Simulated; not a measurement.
# Co3S4: a trial structure relaxed, part 2 of 2

Where does Co3S4 go from the start given, structure reported for this formula (Fd-3m, No. 227)?

DFT PBE, scalar-relativistic, plane waves, PAW. Earlier steps stand in the parts before.

## 3. Full relaxation

Contents of input.yaml:

```yaml
crystal:
  lattice:
    - [0.0, 4.7005, 4.7005]
    - [4.7005, 0.0, 4.7005]
    - [4.7005, 4.7005, 0.0]
  atoms:
    - { symbol: Co, position: [0.5, 0.5, 0.5] }
    - { symbol: Co, position: [0.75, 0.75, 0.75] }
    - { symbol: Co, position: [0.125, 0.125, 0.125] }
    - { symbol: Co, position: [0.625, 0.125, 0.125] }
    - { symbol: Co, position: [0.125, 0.125, 0.625] }
    - { symbol: Co, position: [0.125, 0.625, 0.125] }
    - { symbol: S, position: [0.365, 0.365, 0.365] }
    - { symbol: S, position: [0.345, 0.885, 0.885] }
    - { symbol: S, position: [0.365, 0.365, 0.905] }
    - { symbol: S, position: [0.885, 0.345, 0.885] }
    - { symbol: S, position: [0.905, 0.365, 0.365] }
    - { symbol: S, position: [0.885, 0.885, 0.885] }
    - { symbol: S, position: [0.365, 0.905, 0.365] }
    - { symbol: S, position: [0.885, 0.885, 0.345] }
basis:
  ecutwfc: 420
kpoints:
  mp_grid: { grid: [8, 8, 8] }
hamiltonian:
  xc: pbe
scf:
  occupations: { method: gaussian, width: 0.1 }
output:
  forces: true
  stress: true
  eigenvalues: true
relax:
  adjacent_minimum: "off"
  f_tol: 0.01
  max_steps: 80
  cell: { stress_tol: 0.05 }
```

Command:

```
$ dft run input.yaml --threads 1 --pin off --max-ram 2560MiB --backend cpu --events-out ev --progress --plain --runs-dir out
```

Log:

```text
Warning: RAYON_NUM_THREADS=1 ignored (pool sized by the plan → 1); use --threads N
Engine: dft, aarch64-unknown-linux-gnu
Pseudopotentials: kind: paw
Pseudopotential: Co, paw, valence charge 17, recommended cutoff 420 eV (normal), Co.paw
Pseudopotential: S, paw, valence charge 6, recommended cutoff 420 eV (normal), S.paw
Functional definition: PBE
  parameter kappa = 0.804
  parameter beta = 0.06672455060314922
  exchange = pbe_x(kappa = kappa, mu = beta*pi^2/3)
  correlation = pbe_c(beta = beta)
Crystal: 14 atoms, lattice volume = 207.712 Å³
Basis set: ecut = 420 eV, 4015 PW (Γ), exchange–correlation on 90×90×90 points (8 copies of the dense FFT grid, shifted against one another)
Bands: 90, of which v1, the nominal top of the filled ones, is band 75 counted from 1 (74 counted from 0)
Symmetry: 48 space group operations
Space group: Fd-3m (ITA 227), of the structure as read, at distance tolerance 5.9e-5 Å
k-points: 29 of 512
Non-local potential: Co, projectors of the file, l = 0: 3, l = 1: 2, l = 2: 3, l = 3: 1
Non-local potential: S, projectors of the file, l = 0: 2, l = 1: 2, l = 2: 2
PAW form: soft (Blöchl's): semilocal exchange-correlation on the pseudo side does not see the compensation charge
PAW one-centre angular grid: Co, 590 points (default); XC on 64 Gauss nodes
PAW one-centre angular grid: S, 110 points (default); XC on 64 Gauss nodes
Initial density: superposition of atomic densities (neutral atoms: chi_scale 0, normalization atom), corrected by the library's trained network
Initial wavefunctions: pseudopotential atomic-orbital guess
Functional: x = pbe(κ = 0.804, μ = 0.2195149727645171), c = pbe(β = 0.06672455060314922)
SCF iter   1: F=—  HF=-37979.520775 eV  |F-HF|=—  |Δ(HF+E_count)|=         —  Δρ=1.26e-2  dr2=3.41e-1  ethr=1.77e-3  ⟨swp⟩=6.4  Hψ=10105  notcnv=0
preconditioner: auto → Kerker (q_TF=auto, 2.584 Å⁻¹)  [metal: Δε(μ)=0.006 eV  Ē_g=7.080 eV  σ=0.100 eV  W_gap=0.03  n_scr=58 (ndim 8)  ℏωp=26.0 eV  f_vac=0.000  D(μ)=11.79/eV (n_scr^D=112)]
SCF iter   2: F=—  HF=-37979.513150 eV  |F-HF|=—  |Δ(HF+E_count)|=   7.62e-3  Δρ=5.75e-3  dr2=8.79e-2  ethr=2.27e-4  ⟨swp⟩=1.0  Hψ=3016  notcnv=0
SCF iter   3: F=—  HF=-37979.511009 eV  |F-HF|=—  |Δ(HF+E_count)|=   2.14e-3  Δρ=9.81e-4  dr2=3.17e-3  ethr=5.86e-5  ⟨swp⟩=1.0  Hψ=2447  notcnv=0
SCF iter   4: F=—  HF=-37979.511032 eV  |F-HF|=—  |Δ(HF+E_count)|=   2.29e-5  Δρ=2.32e-4  dr2=1.95e-4  ethr=2.12e-6  ⟨swp⟩=1.3  Hψ=2564  notcnv=0
SCF iter   5: F=—  HF=-37979.511011 eV  |F-HF|=—  |Δ(HF+E_count)|=   2.01e-5  Δρ=1.10e-4  dr2=2.44e-5  ethr=1.30e-7  ⟨swp⟩=2.1  Hψ=4407  notcnv=0
SCF iter   6: F=—  HF=-37979.510882 eV  |F-HF|=—  |Δ(HF+E_count)|=   1.29e-4  Δρ=6.34e-5  dr2=1.06e-5  ethr=1.63e-8  ⟨swp⟩=2.4  Hψ=3645  notcnv=0
SCF iter   7: F=—  HF=-37979.510882 eV  |F-HF|=—  |Δ(HF+E_count)|=   3.80e-7  Δρ=2.27e-5  dr2=8.46e-7  ethr=7.06e-9  ⟨swp⟩=1.1  Hψ=2451  notcnv=0
SCF iter   8: F=—  HF=-37979.510882 eV  |F-HF|=—  |Δ(HF+E_count)|=   5.66e-8  Δρ=1.15e-5  dr2=2.64e-7  ethr=6.67e-11  ⟨swp⟩=9.3  Hψ=11735  notcnv=0
SCF iter   9: F=-37979.510882 eV  HF=-37979.510882 eV  |F-HF|=5.88e-9  |Δ(HF+E_count)|=   2.45e-8  Δρ=3.91e-6  dr2=2.84e-8  ethr=6.67e-11  ⟨swp⟩=3.9  Hψ=7453  notcnv=0
SCF 1 converged in 9 iterations: F = -37979.510882 eV  dr2 = 2.84e-8
relax step   1: F+E_penalty+E_count = -37979.51088237 eV  Δ(F+E_penalty+E_count) = +0.000e0 eV  max|allowed force component| = 3.535e-1 eV/Å  Δτ_max = 0.0000 Å  P = -3.387 GPa  Ω = 207.712 Å³  (9 SCF iters, dr2 threshold 1.00e-7 eV, accepted)
Crystal: 14 atoms, lattice volume = 203.994 Å³
Basis set: ecut = 420 eV, 3943 PW (Γ), exchange–correlation on 90×90×90 points (8 copies of the dense FFT grid, shifted against one another)
Initial density: handed on by an earlier stage of this run
Initial wavefunctions: those handed on with the density
iter 1 solved again at ethr=3.58e-5 eV; its pass at ethr=3.10e-3 eV (dr2=5.38e-2 eV) is discarded
SCF iter   1: F=—  HF=-37979.657731 eV  |F-HF|=—  |Δ(HF+E_count)|=         —  Δρ=6.03e-3  dr2=5.37e-2  ethr=3.58e-5  ⟨swp⟩=1.0  Hψ=13332  notcnv=0
preconditioner: auto → Kerker (q_TF=auto, 2.592 Å⁻¹)  [metal: Δε(μ)=0.016 eV  Ē_g=7.166 eV  σ=0.100 eV  W_gap=0.09  n_scr=58 (ndim 8)  ℏωp=26.3 eV  f_vac=0.000  D(μ)=11.69/eV (n_scr^D=112)]
SCF iter   2: F=—  HF=-37979.654363 eV  |F-HF|=—  |Δ(HF+E_count)|=   3.37e-3  Δρ=2.21e-3  dr2=8.81e-3  ethr=3.58e-5  ⟨swp⟩=1.0  Hψ=2610  notcnv=0
SCF iter   3: F=—  HF=-37979.653717 eV  |F-HF|=—  |Δ(HF+E_count)|=   6.46e-4  Δρ=4.64e-4  dr2=6.13e-4  ethr=5.87e-6  ⟨swp⟩=1.0  Hψ=2610  notcnv=0
SCF iter   4: F=—  HF=-37979.653574 eV  |F-HF|=—  |Δ(HF+E_count)|=   1.43e-4  Δρ=2.11e-4  dr2=1.00e-4  ethr=4.08e-7  ⟨swp⟩=2.1  Hψ=4681  notcnv=0
SCF iter   5: F=—  HF=-37979.653583 eV  |F-HF|=—  |Δ(HF+E_count)|=   8.98e-6  Δρ=9.48e-5  dr2=1.22e-5  ethr=6.68e-8  ⟨swp⟩=2.0  Hψ=3188  notcnv=0
SCF iter   6: F=—  HF=-37979.653583 eV  |F-HF|=—  |Δ(HF+E_count)|=   1.90e-7  Δρ=5.71e-5  dr2=6.82e-6  ethr=8.10e-9  ⟨swp⟩=2.7  Hψ=4681  notcnv=0
SCF iter   7: F=-37979.653583 eV  HF=-37979.653583 eV  |F-HF|=1.57e-7  |Δ(HF+E_count)|=   8.08e-8  Δρ=7.95e-6  dr2=2.81e-7  ethr=9.33e-10  ⟨swp⟩=3.6  Hψ=8450  notcnv=0
SCF 2 converged in 7 iterations: F = -37979.653583 eV  dr2 = 2.81e-7
relax step   2: F+E_penalty+E_count = -37979.65358281 eV  Δ(F+E_penalty+E_count) = -1.427e-1 eV  max|allowed force component| = 2.111e-1 eV/Å  Δτ_max = 0.0208 Å  P = -1.716 GPa  Ω = 203.994 Å³  energy of the carried Pulay correction = +1.342e-3 eV  (7 SCF iters, dr2 threshold 1.40e-6 eV, accepted)
Crystal: 14 atoms, lattice volume = 200.095 Å³
Basis set: ecut = 420 eV, 3839 PW (Γ), exchange–correlation on 90×90×90 points (8 copies of the dense FFT grid, shifted against one another)
iter 1 solved again at ethr=6.33e-5 eV; its pass at ethr=3.10e-3 eV (dr2=9.49e-2 eV) is discarded
SCF iter   1: F=—  HF=-37979.716031 eV  |F-HF|=—  |Δ(HF+E_count)|=         —  Δρ=8.19e-3  dr2=9.47e-2  ethr=6.33e-5  ⟨swp⟩=1.0  Hψ=13273  notcnv=0
preconditioner: auto → Kerker (q_TF=auto, 2.600 Å⁻¹)  [metal: Δε(μ)=0.012 eV  Ē_g=7.253 eV  σ=0.100 eV  W_gap=0.07  n_scr=58 (ndim 8)  ℏωp=26.5 eV  f_vac=0.000  D(μ)=11.31/eV (n_scr^D=112)]
SCF iter   2: F=—  HF=-37979.710220 eV  |F-HF|=—  |Δ(HF+E_count)|=   5.81e-3  Δρ=2.90e-3  dr2=1.38e-2  ethr=6.31e-5  ⟨swp⟩=1.0  Hψ=2610  notcnv=0
SCF iter   3: F=—  HF=-37979.709361 eV  |F-HF|=—  |Δ(HF+E_count)|=   8.59e-4  Δρ=5.90e-4  dr2=8.46e-4  ethr=9.22e-6  ⟨swp⟩=1.0  Hψ=2610  notcnv=0
SCF iter   4: F=—  HF=-37979.709215 eV  |F-HF|=—  |Δ(HF+E_count)|=   1.46e-4  Δρ=2.74e-4  dr2=1.68e-4  ethr=5.64e-7  ⟨swp⟩=2.1  Hψ=4682  notcnv=0
SCF iter   5: F=—  HF=-37979.709224 eV  |F-HF|=—  |Δ(HF+E_count)|=   9.31e-6  Δρ=1.28e-4  dr2=2.17e-5  ethr=1.12e-7  ⟨swp⟩=2.0  Hψ=3163  notcnv=0
SCF iter   6: F=—  HF=-37979.709224 eV  |F-HF|=—  |Δ(HF+E_count)|=   2.55e-7  Δρ=7.13e-5  dr2=1.08e-5  ethr=1.44e-8  ⟨swp⟩=2.7  Hψ=4659  notcnv=0
SCF iter   7: F=-37979.709224 eV  HF=-37979.709224 eV  |F-HF|=6.46e-8  |Δ(HF+E_count)|=   1.85e-7  Δρ=9.11e-6  dr2=2.94e-7  ethr=9.33e-10  ⟨swp⟩=3.7  Hψ=9280  notcnv=0
SCF 3 converged in 7 iterations: F = -37979.709224 eV  dr2 = 2.94e-7
relax step   3: F+E_penalty+E_count = -37979.70922393 eV  Δ(F+E_penalty+E_count) = -5.564e-2 eV  max|allowed force component| = 4.358e-2 eV/Å  Δτ_max = 0.0292 Å  P = +0.233 GPa  Ω = 200.095 Å³  energy of the carried Pulay correction = +2.775e-3 eV  (7 SCF iters, dr2 threshold 1.40e-6 eV, accepted)
[... 11 lines left out ...]
relax step   4: F+E_penalty+E_count = -37979.71071150 eV  Δ(F+E_penalty+E_count) = -1.488e-3 eV  max|allowed force component| = 4.048e-4 eV/Å  Δτ_max = 0.0045 Å  P = +0.001 GPa  Ω = 200.551 Å³  energy of the carried Pulay correction = +2.607e-3 eV  (7 SCF iters, dr2 threshold 1.35e-7 eV, accepted)
Initial wavefunctions: pseudopotential atomic-orbital guess (no wavefunctions were taken with the density)
iter 1 solved again at ethr=3.31e-7 eV; its pass at ethr=3.10e-3 eV (dr2=4.97e-4 eV) is discarded
SCF iter   1: F=—  HF=-37979.708142 eV  |F-HF|=—  |Δ(HF+E_count)|=         —  Δρ=1.33e-4  dr2=4.70e-6  ethr=3.31e-7  ⟨swp⟩=3.0  Hψ=16633  notcnv=0
preconditioner: auto → Kerker (q_TF=auto, 2.599 Å⁻¹)  [metal: Δε(μ)=0.008 eV  Ē_g=7.243 eV  σ=0.100 eV  W_gap=0.04  n_scr=58 (ndim 8)  ℏωp=26.5 eV  f_vac=0.000  D(μ)=11.38/eV (n_scr^D=112)]
SCF iter   2: F=—  HF=-37979.708458 eV  |F-HF|=—  |Δ(HF+E_count)|=   3.16e-4  Δρ=7.32e-5  dr2=1.81e-6  ethr=3.13e-9  ⟨swp⟩=2.0  Hψ=3103  notcnv=0
SCF iter   3: F=—  HF=-37979.708458 eV  |F-HF|=—  |Δ(HF+E_count)|=   3.93e-7  Δρ=7.05e-6  dr2=1.99e-8  ethr=1.21e-9  ⟨swp⟩=2.0  Hψ=2784  notcnv=0
SCF iter   4: F=—  HF=-37979.708458 eV  |F-HF|=—  |Δ(HF+E_count)|=   2.12e-8  Δρ=6.92e-7  dr2=7.70e-10  ethr=1.33e-11  ⟨swp⟩=2.0  Hψ=4805  notcnv=0
SCF iter   5: F=—  HF=-37979.708458 eV  |F-HF|=—  |Δ(HF+E_count)|=  6.55e-10  Δρ=8.69e-7  dr2=1.39e-9  ethr=1.00e-12  ⟨swp⟩=2.0  Hψ=4798  notcnv=0
SCF iter   6: F=-37979.708458 eV  HF=-37979.708458 eV  |F-HF|=3.64e-11  |Δ(HF+E_count)|=  1.09e-10  Δρ=1.12e-7  dr2=5.57e-11  ethr=1.00e-12  ⟨swp⟩=3.6  Hψ=9414  notcnv=0
SCF 5 converged in 6 iterations: F = -37979.708458 eV  dr2 = 5.57e-11
relax step   5: F+E_penalty+E_count = -37979.70845761 eV  Δ(F+E_penalty+E_count) = +2.254e-3 eV  max|allowed force component| = 3.751e-4 eV/Å  Δτ_max = 0.0000 Å  P = -0.008 GPa  Ω = 200.551 Å³  stress off target by 8.25e-3 GPa  SCF on the basis re-selected at this cell (its energy is not comparable with the rows above)  (6 SCF iters)
basis re-selected at this cell: Δ(F+E_penalty+E_count) = +2.254e-3 eV, ΔP = -0.009 GPa vs the last step (what re-selecting the basis moved, of the pressure what is left beyond the Pulay correction that the steps carried, after the strain that the cell walked since its last selection, with what the two solves' SCF thresholds leave and, on support functions, any second-order correction that the steps lacked; it is no measure of the basis error at this ecutwfc). This SCF's stress stands 8.25e-3 GPa from its target on what of the cell is left free (relax.cell.stress_tol is 5.00e-2 GPa) and its largest allowed force component is 3.75e-4 eV/Å (relax.f_tol is 1.00e-2 eV/Å): within both
SCF converged after 6 iterations
Free energy (F): -37979.708458 eV
Harris-Foulkes:  -37979.708458 eV  (|F-HF|=3.64e-11)
Internal energy: -37979.651535 eV  (E = F + TS)
E sigma→0 (E₀):  -37979.679996 eV
Entropy (-TS):   -0.056923 eV (-4.066 meV/atom)
Fermi energy:    11.458548 eV
--- Per-component energies (eV) ---
  E_band       = -1982.977102
  E_kinetic    = 3593.058689
  E_local      = -24328.379839  (includes V_loc(G=0)·N_el)
  E_nonlocal   = 2959.357343
  E_hartree    = 10353.713429
  E_xc         = -1734.489851
  E_vxc        = -1936.520742  (∫ρ·V_xc dr)
  E_paw        = -13896.900138  (= ΣΔE_a)
  E_vpaw       = -2977.920862  (= ΣTr[D̂ρ^β])
  E_aug_tail   = 0.000581  (compensation charges beyond the density's cutoff)
  E_ewald      = -14926.011750
  E_smearing   = -0.056923  (= −TS)
  E_closure    = 0.000000  (closes the sum)
  Σ components = -37979.708458   (vs F -37979.708458, Δ=0.00e0)
--- Forces (eV/Å), atoms counted from 1 ---
  atom   1  Co    -0.00000000     0.00000000     0.00000000
  atom   2  Co     0.00000000    -0.00000000    -0.00000000
  atom   3  Co     0.00000000    -0.00000000     0.00000000
  atom   4  Co     0.00000000    -0.00000000     0.00000000
  atom   5  Co     0.00000000    -0.00000000     0.00000000
  atom   6  Co     0.00000000    -0.00000000    -0.00000000
  atom   7  S      0.00037507     0.00037507     0.00037507
  atom   8  S     -0.00037507     0.00037507     0.00037507
  atom   9  S     -0.00037507    -0.00037507     0.00037507
  atom  10  S      0.00037507    -0.00037507     0.00037507
  atom  11  S      0.00037507    -0.00037507    -0.00037507
  atom  12  S     -0.00037507    -0.00037507    -0.00037507
  atom  13  S     -0.00037507     0.00037507    -0.00037507
  atom  14  S      0.00037507     0.00037507    -0.00037507
  max |Σ_I F_I| component: 3.64e-17 eV/Å
--- Stress (GPa, compression-positive) ---
       -0.008246      -0.000000      -0.000000
       -0.000000      -0.008246      -0.000000
       -0.000000      -0.000000      -0.008246
  P = ⅓ Tr σ = -0.0082 GPa (-0.082 kbar)
--- Band table (eV; the first three rows and the last of 29) ---
  k-point 0: bands = ["-83.4434", "-83.4425", "-83.4425", "-83.4425", "-83.3374", "-83.3374", "-46.7955", "-46.7955", "-46.7955", "-46.7955", "-46.7955", "-46.7914", "-46.7914", "-46.7914", "-46.6608", "-46.6506", "-46.6506", "-46.6506", "-46.6504", "-46.6504", "-46.6504", "-46.6490", "-46.6490", "-46.6490", "-4.1109", "-2.0858", "-1.8024", "-1.8024", "-1.8024", "-1.4990", "-1.4990", "-1.4990", "3.7994", "4.4423", "4.4423", "4.4423", "4.8338", "5.3461", "5.3461", "7.2185", "7.2185", "7.2185", "7.2739", "7.2739", "7.7012", "7.7012", "7.7012", "7.7903", "7.7903", "7.7903", "8.9828", "8.9828", "8.9828", "9.2134", "9.2134", "9.5699", "9.5699", "9.5699", "9.7398", "9.9753", "9.9753", "9.9753", "10.0501", "10.0501", "10.4579", "10.4579", "10.4673", "10.4673", "10.4673", "10.5635", "10.5635", "10.5635", "10.6548", "10.6548", "10.6548", "12.6304", "12.6304", "12.6304", "13.4491", "13.4491", "13.4491", "13.9429", "13.9429", "13.9429", "13.9952", "13.9952", "15.9484", "15.9484", "15.9484", "16.8285"]
  k-point 1: bands = ["-83.4434", "-83.4426", "-83.4425", "-83.4425", "-83.3374", "-83.3374", "-46.7955", "-46.7955", "-46.7955", "-46.7954", "-46.7954", "-46.7916", "-46.7916", "-46.7914", "-46.6605", "-46.6506", "-46.6506", "-46.6506", "-46.6504", "-46.6504", "-46.6504", "-46.6493", "-46.6490", "-46.6490", "-4.0562", "-2.1384", "-1.8790", "-1.7979", "-1.7979", "-1.5116", "-1.5116", "-1.4999", "3.9058", "4.5120", "4.5120", "4.5818", "4.9090", "5.3981", "5.3981", "7.1690", "7.1937", "7.1937", "7.2438", "7.2438", "7.5916", "7.6631", "7.6631", "7.7568", "7.7927", "7.7927", "8.6425", "8.6425", "9.0512", "9.1958", "9.4107", "9.4107", "9.5153", "9.5153", "9.8620", "10.0037", "10.0037", "10.0455", "10.1575", "10.1575", "10.3398", "10.3398", "10.4669", "10.5080", "10.5080", "10.5832", "10.6567", "10.6567", "10.6979", "10.7050", "10.7050", "12.4580", "12.5683", "12.5683", "13.3487", "13.3695", "13.3695", "13.7346", "13.8591", "13.8591", "13.9159", "13.9159", "16.0785", "16.1019", "16.1019", "17.0740"]
  k-point 2: bands = ["-83.4433", "-83.4426", "-83.4426", "-83.4426", "-83.3374", "-83.3374", "-46.7955", "-46.7955", "-46.7955", "-46.7950", "-46.7950", "-46.7920", "-46.7920", "-46.7914", "-46.6596", "-46.6506", "-46.6506", "-46.6506", "-46.6504", "-46.6504", "-46.6504", "-46.6502", "-46.6490", "-46.6490", "-3.8975", "-2.3890", "-1.9249", "-1.7847", "-1.7847", "-1.5441", "-1.5441", "-1.5345", "4.1743", "4.7056", "4.7056", "4.9109", "5.1531", "5.5333", "5.5333", "7.0042", "7.0042", "7.0264", "7.2596", "7.2596", "7.3172", "7.6255", "7.6255", "7.6858", "7.6858", "7.6859", "8.2889", "8.2889", "8.6548", "9.2118", "9.2660", "9.2660", "9.7121", "9.7121", "9.7708", "10.0269", "10.0269", "10.1932", "10.2513", "10.2513", "10.3137", "10.3137", "10.4659", "10.5797", "10.5797", "10.6327", "10.7053", "10.7053", "10.8210", "10.9105", "10.9105", "12.1183", "12.4003", "12.4003", "13.1070", "13.1070", "13.1121", "13.2627", "13.6086", "13.6086", "13.8882", "13.8882", "16.4120", "16.5306", "16.5306", "17.4028"]
  k-point 28: bands = ["-83.4429", "-83.4429", "-83.4426", "-83.4426", "-83.3374", "-83.3374", "-46.7955", "-46.7955", "-46.7945", "-46.7945", "-46.7935", "-46.7935", "-46.7924", "-46.7924", "-46.6549", "-46.6549", "-46.6506", "-46.6506", "-46.6505", "-46.6505", "-46.6504", "-46.6504", "-46.6491", "-46.6491", "-3.0233", "-3.0233", "-2.3680", "-2.3680", "-1.5286", "-1.5286", "-1.5133", "-1.5133", "5.3449", "5.3449", "5.4157", "5.4157", "6.1396", "6.1396", "6.2118", "6.2118", "6.2681", "6.2681", "6.7784", "6.7784", "7.1379", "7.1379", "7.4604", "7.4604", "7.5363", "7.5363", "8.0720", "8.0720", "8.7056", "8.7056", "8.7199", "8.7199", "9.8223", "9.8223", "9.9512", "9.9512", "10.0782", "10.0782", "10.2464", "10.2464", "10.3875", "10.3875", "10.5856", "10.5856", "10.7183", "10.7183", "10.7858", "10.7858", "11.2953", "11.2953", "11.4609", "11.4609", "11.7317", "11.7317", "12.6000", "12.6000", "12.8500", "12.8500", "13.0877", "13.0877", "13.5148", "13.5148", "18.3219", "18.3219", "18.5730", "18.5730"]
--- Relaxed structure (4 steps of the walk, 4 accepted, 1 SCFs on fresh bases) ---
  F+E_penalty+E_count = -37979.70845761 eV   max|allowed force component| = 3.751e-4 eV/Å   (the final SCF, on the basis selected at the relaxed cell)
  cell:  # Å, volume = 200.5505 Å³
    - [1.1454635170935839e-33, 4.645843857514659, 4.645843857514659]
    - [4.645843857514659, -2.4829986716089347e-34, 4.645843857514659]
    - [4.645843857514659, 4.645843857514659, -6.369215041119491e-36]
  atoms:
    - { symbol: Co, position: [0.5, 0.5, 0.5] }
    - { symbol: Co, position: [0.75, 0.75, 0.75] }
    - { symbol: Co, position: [0.125, 0.125, 0.125] }
    - { symbol: Co, position: [0.6249999999999999, 0.125, 0.125] }
    - { symbol: Co, position: [0.125, 0.125, 0.6249999999999999] }
    - { symbol: Co, position: [0.125, 0.6249999999999999, 0.125] }
    - { symbol: S, position: [0.3677894943516875, 0.3677894943516875, 0.3677894943516875] }
    - { symbol: S, position: [0.35336848305506263, 0.8822105056483124, 0.8822105056483125] }
    - { symbol: S, position: [0.3677894943516875, 0.3677894943516875, 0.8966315169449375] }
    - { symbol: S, position: [0.8822105056483124, 0.35336848305506263, 0.8822105056483125] }
    - { symbol: S, position: [0.8966315169449375, 0.3677894943516875, 0.3677894943516875] }
    - { symbol: S, position: [0.8822105056483124, 0.8822105056483124, 0.8822105056483124] }
    - { symbol: S, position: [0.3677894943516875, 0.8966315169449375, 0.3677894943516875] }
    - { symbol: S, position: [0.8822105056483124, 0.8822105056483124, 0.35336848305506263] }
```

Wall time 4.5 min (1 thread of Arm Neoverse V1, shared host); peak memory 0.69 GiB.

Relaxation path:

```
step  energy from step 1 (eV/cell)  largest force component (eV/Å)  pressure (GPa)  volume (Å³)
   1                        0.0000                          0.3535           -3.39       207.71
   2                       -0.1427                          0.2111           -1.72       203.99
   3                       -0.1983                          0.0436            0.23       200.09
   4                       -0.1998                          0.0004            0.00       200.55
   5                       -0.1976                          0.0004           -0.01       200.55
```

Step 1 is the start. Step 5 repeats the geometry before it on a plane-wave basis chosen anew for that cell, so its energy need not be comparable with the rows above.

|  | before | after | change |
| --- | --- | --- | --- |
| a (Å) | 6.648 | 6.570 | -1.2 % |
| b (Å) | 6.648 | 6.570 | -1.2 % |
| c (Å) | 6.648 | 6.570 | -1.2 % |
| volume (Å³/atom) | 14.84 | 14.33 | -3.4 % |
| shortest distance (Å) | 2.198 | 2.128 | -3.2 % |
| space group (0.01 Å) | Fd-3m | Fd-3m | same |

Forces and stress were held to the start's 48 operations: a distortion of lower symmetry was not tested.

## 4. Results

This closing draws on all 2 parts. Changes of volume or cell count from the first structure of part 1.

Formation energies count from the elements, computed with the same settings in runs not shown here.

```
                          quantity                                                                      value
               cell (conventional)  a = 9.292 Å, b = 9.292 Å, c = 9.292 Å, α = 90.00°, β = 90.00°, γ = 90.00°
                       space group                                                            Fd-3m (No. 227)
                            volume                                                              14.33 Å³/atom
                   gap on the mesh                                                               none (metal)
formation energy from the elements                                                             -0.449 eV/atom
```

The space group stayed Fd-3m, and from the first guess the volume went from 14.84 to 14.33 Å³/atom. With -0.45 eV/atom it lies under the elements, which doesn't yet make it stable against other compounds of them. A spin-polarised run here lost its starting moments, which speaks against magnetism, though one start doesn't rule it out.
